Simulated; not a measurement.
# ReB2: element swaps in one structure

The structure type of ReB2 is kept and its elements are changed: B → Tl. Wanted are volume, gap and formation energy of each.

Program: an electronic-structure code. Level of theory: DFT PBEsol, scalar-relativistic, plane waves, PAW. These are calculated values, not measurements.

1 further run of the same task is left out (set aside as unsound or not needed). Runs told in other sessions of the task aren't counted.

## Step 1: The starting structure

Symmetry: P6_3/mmc, No. 194, hexagonal system. The conventional cell has a = 2.889 Å, b = 2.889 Å, c = 7.457 Å, α = 90.00°, β = 90.00°, γ = 120.00°. Re (site symmetry -6m2) is surrounded by 8 B at 2.22 to 2.25 Å. B (site symmetry 3m) has 3 B at 1.82 Å and 4 Re at 2.22 to 2.25 Å in its first shell of neighbours.

Structure file:

```cif
data_structure
_symmetry_space_group_name_H-M 'P6_3/mmc'
_symmetry_Int_Tables_number 194
_cell_length_a 2.8895
_cell_length_b 2.8895
_cell_length_c 7.4569
_cell_angle_alpha 90.000
_cell_angle_beta 90.000
_cell_angle_gamma 120.000
_cell_volume 53.92
loop_
_atom_site_label
_atom_site_type_symbol
_atom_site_symmetry_multiplicity
_atom_site_Wyckoff_symbol
_atom_site_fract_x
_atom_site_fract_y
_atom_site_fract_z
_atom_site_occupancy
Re1 Re 2 c 0.33333 0.66667 0.25000 1
B1 B 4 f 0.33333 0.66667 0.54807 1
```

This cell was relaxed beforehand with the same method: volume 8.99 Å³/atom, gap on the mesh none (metal).

## Step 2: Swap B → Tl

Tl2Re starts from the relaxed positions of ReB2, with all lengths scaled by 1.241, a guess from tabulated radii.

## Step 3: A first look at the start (Tl2Re)

Contents of input.yaml:

```yaml
crystal:
  lattice:
    - [3.5854212024, 0.0, 0.0]
    - [-1.7927106012, 3.1050658446, 0.0]
    - [0.0, 0.0, 9.2529850468]
  atoms:
    - { symbol: Re, position: [0.3333333333, 0.6666666667, 0.25] }
    - { symbol: Re, position: [0.6666666667, 0.3333333333, 0.75] }
    - { symbol: Tl, position: [0.3333333333, 0.6666666667, 0.5480678371] }
    - { symbol: Tl, position: [0.6666666667, 0.3333333333, 0.0480678371] }
    - { symbol: Tl, position: [0.3333333333, 0.6666666667, 0.9519321629] }
    - { symbol: Tl, position: [0.6666666667, 0.3333333333, 0.4519321629] }
basis:
  ecutwfc: 420
kpoints:
  mp_grid: { grid: [6, 6, 2] }
hamiltonian:
  xc: pbesol
scf:
  occupations: { method: gaussian, width: 0.1 }
output:
  forces: true
  stress: true
  eigenvalues: true
```

Launch:

```console
$ dft run input.yaml --threads 1 --pin off --max-ram 2560MiB --backend cpu --events-out ev --progress --plain --runs-dir out
```

Output, shortened:

```text
[...]
SCF converged after 6 iterations
Free energy (F): -66635.183119 eV
[...]
E sigma→0 (E₀):  -66635.177435 eV
Entropy (-TS):   -0.011367 eV (-1.894 meV/atom)
Fermi energy:    19.712645 eV
[...]
--- Forces (eV/Å), atoms counted from 1 ---
  atom   1  Re     0.00000000     0.00000000     0.00000000
  atom   2  Re     0.00000000    -0.00000000     0.00000000
  atom   3  Tl    -0.00000000    -0.00000000    12.99224314
  atom   4  Tl    -0.00000000     0.00000000    12.99224314
  atom   5  Tl     0.00000000    -0.00000000   -12.99224314
  atom   6  Tl     0.00000000     0.00000000   -12.99224314
[...]
--- Stress (GPa, compression-positive) ---
       99.162785       0.000000       0.000000
        0.000000      99.162785       0.000000
        0.000000       0.000000      57.064486
  P = ⅓ Tr σ = 85.1300 GPa (851.300 kbar)
--- Band table (eV; the first three rows and the last of 14) ---
[...]
```

Wall time 3.8 s (1 thread of Arm Neoverse V2, shared host); peak memory 0.37 GiB.

The probe gives pressure 85.1 GPa, largest force 12.99 eV/Å, gap on this mesh none (metal). With stress or forces this large, a rough relaxation on a coarse mesh goes ahead of the careful one.

(Continued in part 2 of 3.)
